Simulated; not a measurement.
# ZnAu: single points about a listed cell

How do energy, forces, pressure and gap of ZnAu change under moves of single atoms, random distortions? Each case is one self-consistent run.

Method: DFT PBEsol, scalar-relativistic, plane waves, PAW.

1 further run of the same task is left out (set aside as unsound or not needed).

## 1. The system as given

Symmetry: Pm-3m, No. 221, cubic system. The conventional cell has a = 3.147 Å, b = 3.147 Å, c = 3.147 Å, α = 90.00°, β = 90.00°, γ = 90.00°. Around Zn (site symmetry m-3m) lie 8 Au at 2.73 Å. Au (site symmetry m-3m) has 8 Zn at 2.73 Å as nearest neighbours.

Coordinates:

```cif
data_structure
_symmetry_space_group_name_H-M 'P 1'
_symmetry_Int_Tables_number 1
_cell_length_a 3.1470
_cell_length_b 3.1470
_cell_length_c 3.1470
_cell_angle_alpha 90.000
_cell_angle_beta 90.000
_cell_angle_gamma 90.000
_cell_volume 31.17
loop_
_atom_site_label
_atom_site_type_symbol
_atom_site_fract_x
_atom_site_fract_y
_atom_site_fract_z
_atom_site_occupancy
Zn1 Zn 0.50000 0.50000 0.50000 1
Au1 Au 0.00000 0.00000 0.00000 1
```

The structure comes from the Crystallography Open Database.

## 2. One atom moved

The change: atom 2 (Au) moved by 0.38 Å.

File input.yaml:

```yaml
crystal:
  lattice:
    - [3.147, 0.0, 0.0]
    - [0.0, 3.147, 0.0]
    - [0.0, 0.0, 3.147]
  atoms:
    - { symbol: Zn, position: [0.5, 0.5, 0.5] }
    - { symbol: Au, position: [-0.0545948522, 0.1046170956, -0.0165618049] }
basis:
  ecutwfc: 420
kpoints:
  mp_grid: { grid: [12, 12, 12] }
hamiltonian:
  xc: pbesol
scf:
  occupations: { method: gaussian, width: 0.1 }
output:
  forces: true
  stress: true
  eigenvalues: true
```

Command:

```
dft run input.yaml --threads 1 --pin off --max-ram 1331MiB --backend cpu --events-out ev --progress --plain --runs-dir out
```

Standard output, shortened:

```text
Warning: RAYON_NUM_THREADS=1 ignored (pool sized by the plan → 1); use --threads N
[...]
Pseudopotentials: kind: paw
Pseudopotential: Zn, paw, valence charge 12, recommended cutoff 420 eV (normal), Zn.paw
Pseudopotential: Au, paw, valence charge 19, recommended cutoff 420 eV (normal), Au.paw
Functional definition: PBEsol
[...]
Crystal: 2 atoms, lattice volume = 31.167 Å³
Basis set: ecut = 420 eV, 619 PW (Γ), exchange–correlation on 48×48×48 points (8 copies of the dense FFT grid, shifted against one another)
Bands: 20, of which v1, the nominal top of the filled ones, is band 16 counted from 1 (15 counted from 0)
Symmetry: 1 space group operations
Space group: P1 (ITA 1), of the structure as read, at distance tolerance 3.1e-5 Å
k-points: 868 of 1728 (time reversal used)
[...]
SCF iter   1: F=—  HF=-16288.179470 eV  |F-HF|=—  |Δ(HF+E_count)|=         —  Δρ=5.49e-3  dr2=5.74e-3  ethr=1.77e-3  ⟨swp⟩=5.0  Hψ=73424  notcnv=0
[...]
SCF iter   7: F=-16288.178756 eV  HF=-16288.178756 eV  |F-HF|=6.91e-11  |Δ(HF+E_count)|=   2.82e-8  Δρ=4.23e-6  dr2=1.27e-9  ethr=3.23e-10  ⟨swp⟩=5.1  Hψ=64591  notcnv=0
[...]
SCF converged after 7 iterations
Free energy (F): -16288.178756 eV
[...]
E sigma→0 (E₀):  -16288.177796 eV
Entropy (-TS):   -0.001918 eV (-0.959 meV/atom)
Fermi energy:    16.921276 eV
[...]
--- Forces (eV/Å), atoms counted from 1 ---
  atom   1  Zn    -0.98264530     1.33212410    -0.34477002
  atom   2  Au     0.98262872    -1.33211661     0.34476059
[...]
--- Stress (GPa, compression-positive) ---
        5.571861      -5.510280       1.330129
       -5.510280       2.297678      -1.894675
        1.330129      -1.894675       7.381508
  P = ⅓ Tr σ = 5.0837 GPa (50.837 kbar)
--- Band table (eV; the first three rows and the last of 868) ---
  k-point 0: bands = ["-89.3938", "-40.7942", "-40.7810", "-40.7406", "6.1817", "8.6101", "8.7994", "9.2541", "9.4820", "9.5169", "11.2281", "11.4699", "13.0062", "13.0207", "13.1465", "21.8827", "22.0175", "22.4293", "25.4212", "28.4997"]
[...]
```

Run time: 23 s. Hardware: 1 thread of an x86-64 CPU, shared host; peak memory 0.82 GiB.

## 3. A single atom displaced

What differs from the listed cell: atom 2 (Au) moved by 0.15 Å.

input.yaml, as its differences from that of step 2:

```diff
@@ -7,3 +7,3 @@
     - { symbol: Zn, position: [0.5, 0.5, 0.5] }
-    - { symbol: Au, position: [-0.0545948522, 0.1046170956, -0.0165618049] }
+    - { symbol: Au, position: [0.0, 0.0476644423, 0.0] }
 basis:
```

Command:

```
dft run input.yaml --threads 1 --pin off --max-ram 1331MiB --backend cpu --events-out ev --progress --plain --runs-dir out
```

Standard output, shortened:

```text
Warning: RAYON_NUM_THREADS=1 ignored (pool sized by the plan → 1); use --threads N
[...]
[... 4 set-up lines as earlier in the session ...]
[...]
Crystal: 2 atoms, lattice volume = 31.167 Å³
Basis set: ecut = 420 eV, 619 PW (Γ), exchange–correlation on 48×48×48 points (8 copies of the dense FFT grid, shifted against one another)
Bands: 20, of which v1, the nominal top of the filled ones, is band 16 counted from 1 (15 counted from 0)
Symmetry: 8 space group operations
Space group: P4mm (ITA 99), of the structure as read, at distance tolerance 3.1e-5 Å
k-points: 196 of 1728 (time reversal used)
[...]
SCF iter   1: F=—  HF=-16288.415487 eV  |F-HF|=—  |Δ(HF+E_count)|=         —  Δρ=5.01e-3  dr2=4.68e-3  ethr=1.77e-3  ⟨swp⟩=5.0  Hψ=16422  notcnv=0
[...]
SCF iter   6: F=-16288.415013 eV  HF=-16288.415013 eV  |F-HF|=9.34e-9  |Δ(HF+E_count)|=   9.92e-7  Δρ=1.36e-5  dr2=3.19e-8  ethr=3.23e-10  ⟨swp⟩=6.1  Hψ=17800  notcnv=0
[...]
SCF converged after 6 iterations
Free energy (F): -16288.415013 eV
[...]
E sigma→0 (E₀):  -16288.413962 eV
Entropy (-TS):   -0.002103 eV (-1.051 meV/atom)
Fermi energy:    16.928819 eV
[...]
--- Forces (eV/Å), atoms counted from 1 ---
  atom   1  Zn    -0.00000000     0.50136179     0.00000000
  atom   2  Au     0.00000000    -0.50105520     0.00000000
[...]
--- Stress (GPa, compression-positive) ---
       -0.963608       0.000000       0.000000
        0.000000      -1.903407       0.000000
        0.000000       0.000000      -0.963608
  P = ⅓ Tr σ = -1.2769 GPa (-12.769 kbar)
--- Band table (eV; the first three rows and the last of 196) ---
  k-point 0: bands = ["-89.3428", "-40.7161", "-40.7161", "-40.7095", "6.2069", "8.7477", "8.7900", "9.4538", "9.4834", "9.4834", "11.4187", "11.4781", "13.1379", "13.1379", "13.1602", "21.8245", "21.8245", "21.9438", "25.6627", "28.8497"]
[...]
```

Wall time 5 s (1 thread of an x86-64 CPU, shared host); peak memory 0.46 GiB.

## 4. Random moves and strain, cell strained

The change: strain xx, yy, zz, yz, xz, xy = +4.2, +3.6, +3.4, +0.0, -0.3, +0.0 %; atoms moved by 0.06 Å root mean square, at most 0.06 Å.

File input.yaml:

```yaml
crystal:
  lattice:
    - [3.28027545, -0.00069234, -0.0081822]
    - [-0.00069234, 3.25890732, -0.00047205]
    - [-0.0081822, -0.00047205, 3.25447005]
  atoms:
    - { symbol: Zn, position: [0.4998156975, 0.4810708611, 0.4977248173] }
    - { symbol: Au, position: [0.0001843025, 0.0189291389, 0.0022751827] }
basis:
  ecutwfc: 420
kpoints:
  mp_grid: { grid: [12, 12, 12] }
hamiltonian:
  xc: pbesol
scf:
  occupations: { method: gaussian, width: 0.1 }
output:
  forces: true
  stress: true
  eigenvalues: true
```

Command:

```
dft run input.yaml --threads 1 --pin off --max-ram 1331MiB --backend cpu --events-out ev --progress --plain --runs-dir out
```

Standard output, shortened:

```text
Warning: RAYON_NUM_THREADS=1 ignored (pool sized by the plan → 1); use --threads N
[...]
[... 4 set-up lines as earlier in the session ...]
[...]
Crystal: 2 atoms, lattice volume = 34.790 Å³
Basis set: ecut = 420 eV, 699 PW (Γ), exchange–correlation on 48×48×48 points (8 copies of the dense FFT grid, shifted against one another)
Bands: 20, of which v1, the nominal top of the filled ones, is band 16 counted from 1 (15 counted from 0)
[... 1 set-up line as earlier in the session ...]
Space group: P1 (ITA 1), of the structure as read, at distance tolerance 3.3e-5 Å
k-points: 868 of 1728 (time reversal used)
[...]
SCF iter   1: F=—  HF=-16288.255161 eV  |F-HF|=—  |Δ(HF+E_count)|=         —  Δρ=4.74e-3  dr2=5.53e-3  ethr=1.77e-3  ⟨swp⟩=5.2  Hψ=72598  notcnv=0
[...]
SCF iter   6: F=-16288.254401 eV  HF=-16288.254401 eV  |F-HF|=2.21e-8  |Δ(HF+E_count)|=   6.30e-7  Δρ=1.92e-5  dr2=6.05e-8  ethr=3.23e-10  ⟨swp⟩=4.1  Hψ=81168  notcnv=0
[...]
SCF converged after 6 iterations
Free energy (F): -16288.254401 eV
[...]
E sigma→0 (E₀):  -16288.252786 eV
Entropy (-TS):   -0.003230 eV (-1.615 meV/atom)
Fermi energy:    14.586848 eV
[...]
--- Forces (eV/Å), atoms counted from 1 ---
  atom   1  Zn     0.00358573     0.16442496     0.02314901
  atom   2  Au    -0.00358054    -0.16413060    -0.02313589
[...]
--- Stress (GPa, compression-positive) ---
      -12.180909       0.021510       0.150280
        0.021510     -12.494250       0.106419
        0.150280       0.106419     -12.224233
  P = ⅓ Tr σ = -12.2998 GPa (-122.998 kbar)
--- Band table (eV; the first three rows and the last of 868) ---
  k-point 0: bands = ["-91.3050", "-42.6774", "-42.6739", "-42.6716", "4.8818", "6.9214", "6.9384", "7.3979", "7.4081", "7.4213", "9.5413", "9.5815", "11.0226", "11.0338", "11.0377", "19.2207", "19.4410", "19.4691", "22.0585", "25.8195"]
[...]
```

Run time: 21 s. Hardware: 1 thread of an x86-64 CPU, shared host; peak memory 0.87 GiB.

## 5. Summary of results

```
step                                    case  energy (meV/atom)  pressure (GPa)  largest force (eV/Å)  gap on the mesh (eV)
   2                          one atom moved               +0.0             5.1                  1.69                  0.00
   3                 a single atom displaced             -118.1            -1.3                  0.50                  0.00
   4  random moves and strain, cell strained              -37.5           -12.3                  0.17                  0.00
```

Energies are counted from step 2, with the smearing taken to zero. A gap of 0.00 means none on the mesh at this level.

**Reading.** Among the distorted cells of the listed formula and level the largest force, 1.69 eV/Å, comes in step 2, shared by 2 atoms. The distorted cells of the listed formula and level show no gap on the mesh. The runs treat Au without spin-orbit coupling.
